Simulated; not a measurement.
# ZnIn2SnAs4: energy landscapes, part 4 of 4

This session takes ZnIn2SnAs4 and sets out to relax the cell, break the symmetry and see whether a relaxation comes back and disturb the structure and relax it again.

DFT PBEsol, scalar-relativistic, plane waves, PAW.

### 5 Breaking the symmetry

Cell sheared at random, sigma 0.01, atoms nudged by 0.01 Å. Displacements in the unstrained cell, with the mean shift removed:

| atom | ux (Å) | uy (Å) | uz (Å) |
| --- | --- | --- | --- |
| Zn1 | 0.009 | 0.001 | 0.007 |
| In2 | -0.003 | -0.005 | 0.009 |
| In3 | 0.001 | 0.001 | -0.012 |
| Sn4 | -0.009 | 0.021 | -0.004 |
| As5 | -0.008 | -0.002 | 0.009 |
| As6 | 0.003 | 0.004 | -0.003 |
| As7 | 0.020 | -0.012 | 0.002 |
| As8 | -0.012 | -0.008 | -0.009 |

Strain (xx, yy, zz, yz, xz, xy; engineering shear): (-0.0032, 0.0098, -0.0066, -0.0140, 0.0079, -0.0046).

### 6 The disturbed cell, one point

File input.yaml:

```yaml
crystal:
  lattice:
    - [-2.9544479255, 2.9750429005, 5.9135244627]
    - [3.0017237802, -3.058549734, 5.9786541683]
    - [2.9406851097, 3.0447869183, -5.9551108191]
  atoms:
    - { symbol: Zn, position: [0.0008522171, 0.0020992653, 0.0017104507] }
    - { symbol: In, position: [0.7499935442, 0.2503597484, 0.4987680163] }
    - { symbol: In, position: [0.2492407175, 0.7491823144, 0.5003885696] }
    - { symbol: Sn, position: [0.5031060663, 0.4980744408, 0.0019317729] }
    - { symbol: As, position: [0.1189883904, 0.1179862846, 0.4741273063] }
    - { symbol: As, position: [0.8818675338, 0.3574791379, 0.0011528121] }
    - { symbol: As, position: [0.6408086878, 0.6462595682, 0.525391202] }
    - { symbol: As, position: [0.355142843, 0.8785592405, -0.0034701299] }
basis:
  ecutwfc: 420
kpoints:
  mp_grid: { grid: [8, 8, 8] }
hamiltonian:
  xc: pbesol
scf:
  occupations: { method: gaussian, width: 0.15 }
output:
  forces: true
  stress: true
  eigenvalues: true
```

Command:

```bash
> dft run input.yaml --threads 2 --pin off --max-ram 5120MiB --backend cpu --events-out ev --progress --plain --runs-dir out
```

The log of the run:

```text
Warning: RAYON_NUM_THREADS=2 ignored (pool sized by the plan → 2); use --threads N
Engine: dft, x86_64-unknown-linux-gnu
Pseudopotentials: kind: paw
Pseudopotential: Zn, paw, valence charge 12, recommended cutoff 420 eV (normal), Zn.paw
Pseudopotential: In, paw, valence charge 13, recommended cutoff 420 eV (normal), In.paw
Pseudopotential: Sn, paw, valence charge 14, recommended cutoff 420 eV (normal), Sn.paw
Pseudopotential: As, paw, valence charge 15, recommended cutoff 420 eV (normal), As.paw
Functional definition: PBEsol
  exchange = pbesol_x
  correlation = pbesol_c
Crystal: 8 atoms, lattice volume = 212.690 Å³
Basis set: ecut = 420 eV, 4141 PW (Γ), exchange–correlation on 100×100×100 points (8 copies of the dense FFT grid, shifted against one another)
Bands: 68, of which v1, the nominal top of the filled ones, is band 56 counted from 1 (55 counted from 0)
Symmetry: 1 space group operations
Space group: P1 (ITA 1), of the structure as read, at distance tolerance 6.0e-5 Å
k-points: 260 of 512 (time reversal used)
Non-local potential: Zn, projectors of the file, l = 0: 2, l = 1: 2, l = 2: 3, l = 3: 1
Non-local potential: In, projectors of the file, l = 0: 2, l = 1: 2, l = 2: 2, l = 3: 2
Non-local potential: Sn, projectors of the file, l = 0: 2, l = 1: 2, l = 2: 2, l = 3: 2
Non-local potential: As, projectors of the file, l = 0: 2, l = 1: 2, l = 2: 3, l = 3: 1
PAW form: soft (Blöchl's): semilocal exchange-correlation on the pseudo side does not see the compensation charge
PAW frozen core: Zn, regenerated for the run's functional, and the local potential with it (the file was generated under x = pbe(κ = 0.804, μ = 0.2195149727645171), c = pbe(β = 0.06672455060314922))
PAW frozen core: In, regenerated for the run's functional, and the local potential with it (the file was generated under x = pbe(κ = 0.804, μ = 0.2195149727645171), c = pbe(β = 0.06672455060314922))
PAW frozen core: Sn, regenerated for the run's functional, and the local potential with it (the file was generated under x = pbe(κ = 0.804, μ = 0.2195149727645171), c = pbe(β = 0.06672455060314922))
PAW frozen core: As, regenerated for the run's functional, and the local potential with it (the file was generated under x = pbe(κ = 0.804, μ = 0.2195149727645171), c = pbe(β = 0.06672455060314922))
PAW one-centre angular grid: Zn, 590 points (default); XC on 64 Gauss nodes
PAW one-centre angular grid: In, 590 points (default); XC on 64 Gauss nodes
PAW one-centre angular grid: Sn, 590 points (default); XC on 64 Gauss nodes
PAW one-centre angular grid: As, 590 points (default); XC on 64 Gauss nodes
Initial density: superposition of atomic densities (neutral atoms: chi_scale 0, normalization atom), corrected by the library's trained network
Initial wavefunctions: pseudopotential atomic-orbital guess
Functional: x = pbesol(κ = 0.804, μ = 0.12345679012345678), c = pbesol(β = 0.046)
SCF iter   1: F=—  HF=-39534.913268 eV  |F-HF|=—  |Δ(HF+E_count)|=         —  Δρ=3.68e-3  dr2=4.07e-2  ethr=1.77e-3  ⟨swp⟩=6.7  Hψ=70758  notcnv=0
preconditioner: auto → Resta (q_TF=auto, 2.452 Å⁻¹)  ε∞=3.4  [insulator: Δε(μ)=0.381 eV  Ē_g=13.826 eV  σ=0.150 eV  W_gap=0.77  n_scr=60 (ndim 8)  ℏωp=21.6 eV  f_vac=0.095  D(μ)=0.07/eV (n_scr^D=0)  ε∞_Penn≈3.4]
SCF iter   2: F=—  HF=-39534.899453 eV  |F-HF|=—  |Δ(HF+E_count)|=   1.38e-2  Δρ=1.58e-3  dr2=7.63e-3  ethr=3.63e-5  ⟨swp⟩=2.0  Hψ=24900  notcnv=0
SCF iter   3: F=—  HF=-39534.898236 eV  |F-HF|=—  |Δ(HF+E_count)|=   1.22e-3  Δρ=9.47e-4  dr2=1.83e-3  ethr=6.81e-6  ⟨swp⟩=2.0  Hψ=25431  notcnv=0
automatic band count: iteration 3 solves 66 bands in place of 68: the levels show a gap, and the empty bands left out lie too high to hold charge; the band table lists the bands solved (type scf.n_extra_bands for more)
SCF iter   4: F=—  HF=-39534.897826 eV  |F-HF|=—  |Δ(HF+E_count)|=   4.10e-4  Δρ=3.50e-4  dr2=3.03e-4  ethr=1.64e-6  ⟨swp⟩=2.0  Hψ=20489  notcnv=0
SCF iter   5: F=—  HF=-39534.897891 eV  |F-HF|=—  |Δ(HF+E_count)|=   6.51e-5  Δρ=1.29e-4  dr2=5.93e-5  ethr=2.70e-7  ⟨swp⟩=2.0  Hψ=20554  notcnv=0
SCF iter   6: F=—  HF=-39534.897911 eV  |F-HF|=—  |Δ(HF+E_count)|=   2.02e-5  Δρ=4.14e-5  dr2=4.23e-6  ethr=5.29e-8  ⟨swp⟩=2.0  Hψ=21531  notcnv=0
SCF iter   7: F=—  HF=-39534.897917 eV  |F-HF|=—  |Δ(HF+E_count)|=   5.89e-6  Δρ=9.62e-6  dr2=1.36e-7  ethr=3.78e-9  ⟨swp⟩=2.0  Hψ=21533  notcnv=0
```

It took 4.2 min on 2 threads of Intel Xeon at 2.50GHz (Skylake/Cascade Lake), shared host.

Time ran out before the run ended; nothing from it is used below.

### 7 Breaking the symmetry

All atoms moved at random, sigma 0.15 Å a component, cell strained at random, sigma 0.06. Displacements in the unstrained cell, with the mean shift removed:

| atom | ux (Å) | uy (Å) | uz (Å) |
| --- | --- | --- | --- |
| Zn1 | -0.020 | 0.045 | -0.365 |
| In2 | -0.172 | -0.045 | 0.274 |
| In3 | 0.159 | 0.033 | 0.177 |
| Sn4 | 0.015 | -0.174 | -0.157 |
| As5 | -0.148 | 0.084 | -0.160 |
| As6 | -0.196 | -0.078 | 0.059 |
| As7 | 0.189 | 0.093 | 0.108 |
| As8 | 0.174 | 0.041 | 0.064 |

Strain (xx, yy, zz, yz, xz, xy; engineering shear): (0.0662, 0.0240, 0.0412, -0.2106, 0.1296, 0.0561).

### 8 The disturbed cell, one point

File input.yaml:

```yaml
crystal:
  lattice:
    - [-2.7066596557, 2.3386273411, 5.724942351]
    - [3.4821399642, -3.5989738365, 6.7387829612]
    - [2.8738926603, 3.7662068412, -6.3525942011]
  atoms:
    - { symbol: Zn, position: [-0.0229453153, -0.0339136527, 0.0041802437] }
    - { symbol: In, position: [0.7653257769, 0.2439435169, 0.4635096344] }
    - { symbol: In, position: [0.2702838484, 0.7915524262, 0.5321877526] }
    - { symbol: Sn, position: [0.45773766, 0.489363379, -0.0266958766] }
    - { symbol: As, position: [0.1194114299, 0.0803941394, 0.4651764647] }
    - { symbol: As, position: [0.8732196628, 0.3292993467, -0.0459444437] }
    - { symbol: As, position: [0.667404265, 0.6834994042, 0.5714834073] }
    - { symbol: As, position: [0.3695626723, 0.9158614402, 0.0361028176] }
basis:
  ecutwfc: 420
kpoints:
  mp_grid: { grid: [8, 8, 8] }
hamiltonian:
  xc: pbesol
scf:
  occupations: { method: gaussian, width: 0.15 }
output:
  forces: true
  stress: true
  eigenvalues: true
```

Command:

```bash
> dft run input.yaml --threads 2 --pin off --max-ram 5120MiB --backend cpu --events-out ev --progress --plain --runs-dir out
```

The log of the run:

```text
Warning: RAYON_NUM_THREADS=2 ignored (pool sized by the plan → 2); use --threads N
Engine: dft, x86_64-unknown-linux-gnu
Pseudopotentials: kind: paw
Pseudopotential: Zn, paw, valence charge 12, recommended cutoff 420 eV (normal), Zn.paw
Pseudopotential: In, paw, valence charge 13, recommended cutoff 420 eV (normal), In.paw
Pseudopotential: Sn, paw, valence charge 14, recommended cutoff 420 eV (normal), Sn.paw
Pseudopotential: As, paw, valence charge 15, recommended cutoff 420 eV (normal), As.paw
Functional definition: PBEsol
  exchange = pbesol_x
  correlation = pbesol_c
Crystal: 8 atoms, lattice volume = 238.128 Å³
Basis set: ecut = 420 eV, 4651 PW (Γ), exchange–correlation on 96×120×108 points (8 copies of the dense FFT grid, shifted against one another)
Bands: 68, of which v1, the nominal top of the filled ones, is band 56 counted from 1 (55 counted from 0)
Symmetry: 1 space group operations
Space group: P1 (ITA 1), of the structure as read, at distance tolerance 6.2e-5 Å
k-points: 260 of 512 (time reversal used)
Non-local potential: Zn, projectors of the file, l = 0: 2, l = 1: 2, l = 2: 3, l = 3: 1
Non-local potential: In, projectors of the file, l = 0: 2, l = 1: 2, l = 2: 2, l = 3: 2
Non-local potential: Sn, projectors of the file, l = 0: 2, l = 1: 2, l = 2: 2, l = 3: 2
Non-local potential: As, projectors of the file, l = 0: 2, l = 1: 2, l = 2: 3, l = 3: 1
PAW form: soft (Blöchl's): semilocal exchange-correlation on the pseudo side does not see the compensation charge
PAW frozen core: Zn, regenerated for the run's functional, and the local potential with it (the file was generated under x = pbe(κ = 0.804, μ = 0.2195149727645171), c = pbe(β = 0.06672455060314922))
PAW frozen core: In, regenerated for the run's functional, and the local potential with it (the file was generated under x = pbe(κ = 0.804, μ = 0.2195149727645171), c = pbe(β = 0.06672455060314922))
PAW frozen core: Sn, regenerated for the run's functional, and the local potential with it (the file was generated under x = pbe(κ = 0.804, μ = 0.2195149727645171), c = pbe(β = 0.06672455060314922))
PAW frozen core: As, regenerated for the run's functional, and the local potential with it (the file was generated under x = pbe(κ = 0.804, μ = 0.2195149727645171), c = pbe(β = 0.06672455060314922))
PAW one-centre angular grid: Zn, 590 points (default); XC on 64 Gauss nodes
PAW one-centre angular grid: In, 590 points (default); XC on 64 Gauss nodes
PAW one-centre angular grid: Sn, 590 points (default); XC on 64 Gauss nodes
PAW one-centre angular grid: As, 590 points (default); XC on 64 Gauss nodes
Initial density: superposition of atomic densities (neutral atoms: chi_scale 0, normalization atom), corrected by the library's trained network
Initial wavefunctions: pseudopotential atomic-orbital guess
Functional: x = pbesol(κ = 0.804, μ = 0.12345679012345678), c = pbesol(β = 0.046)
SCF iter   1: F=—  HF=-39530.538136 eV  |F-HF|=—  |Δ(HF+E_count)|=         —  Δρ=3.70e-3  dr2=5.74e-2  ethr=1.77e-3  ⟨swp⟩=6.7  Hψ=70504  notcnv=0
preconditioner: auto → LDOS  [metal: Δε(μ)=0.010 eV  Ē_g=13.385 eV  σ=0.150 eV  W_gap=0.04  n_scr=56 (ndim 8)  ℏωp=20.4 eV  f_vac=0.106  D(μ)=3.29/eV (n_scr^D=14)  β→1.0]
SCF iter   2: F=—  HF=-39530.526852 eV  |F-HF|=—  |Δ(HF+E_count)|=   1.13e-2  Δρ=2.91e-3  dr2=1.62e-2  ethr=5.12e-5  ⟨swp⟩=2.1  Hψ=34326  notcnv=0  defer=69
SCF iter   3: F=—  HF=-39530.521295 eV  |F-HF|=—  |Δ(HF+E_count)|=   5.56e-3  Δρ=1.45e-3  dr2=3.16e-3  ethr=1.45e-5  ⟨swp⟩=2.0  Hψ=31123  notcnv=0  defer=69
SCF iter   4: F=—  HF=-39530.519827 eV  |F-HF|=—  |Δ(HF+E_count)|=   1.47e-3  Δρ=2.80e-4  dr2=2.56e-4  ethr=2.82e-6  ⟨swp⟩=2.0  Hψ=24444  notcnv=0
SCF iter   5: F=—  HF=-39530.519762 eV  |F-HF|=—  |Δ(HF+E_count)|=   6.54e-5  Δρ=7.31e-5  dr2=2.15e-5  ethr=2.29e-7  ⟨swp⟩=2.4  Hψ=30566  notcnv=0
SCF iter   6: F=—  HF=-39530.519823 eV  |F-HF|=—  |Δ(HF+E_count)|=   6.10e-5  Δρ=2.57e-5  dr2=1.86e-6  ethr=1.92e-8  ⟨swp⟩=2.0  Hψ=25934  notcnv=0
```

Run time: 3.6 min. Hardware: 2 threads of Intel Xeon at 2.50GHz (Skylake/Cascade Lake), shared host.

Time ran out before the run ended; nothing from it is used below.

### 9 Outcome

This closing draws on all 4 parts. Changes of volume or cell count from the first structure of part 1.

| quantity | value |
| --- | --- |
| relaxed cell (conventional) | a = 5.962 Å, b = 5.962 Å, c = 11.971 Å, α = 90.00°, β = 90.00°, γ = 90.00° |
| space group (0.01 Å) | I-42m (No. 121) |
| volume | 26.59 Å³/atom |
| formation energy (elements from runs with the same settings, not shown) | -0.17 eV/atom |
| cell sheared at random, sigma 0.01, atoms nudged by 0.01 A | timeout |
| all atoms moved at random, sigma 0.15 A a component, cell strained at random, sigma 0.06 | timeout |

In words: Relaxation lowered the volume by 5.0 %. Symmetry broken, then relaxed, step 5: this part did not finish, so it gives no result. Test of stability by relaxation, step 7: this part did not finish, so it gives no result.
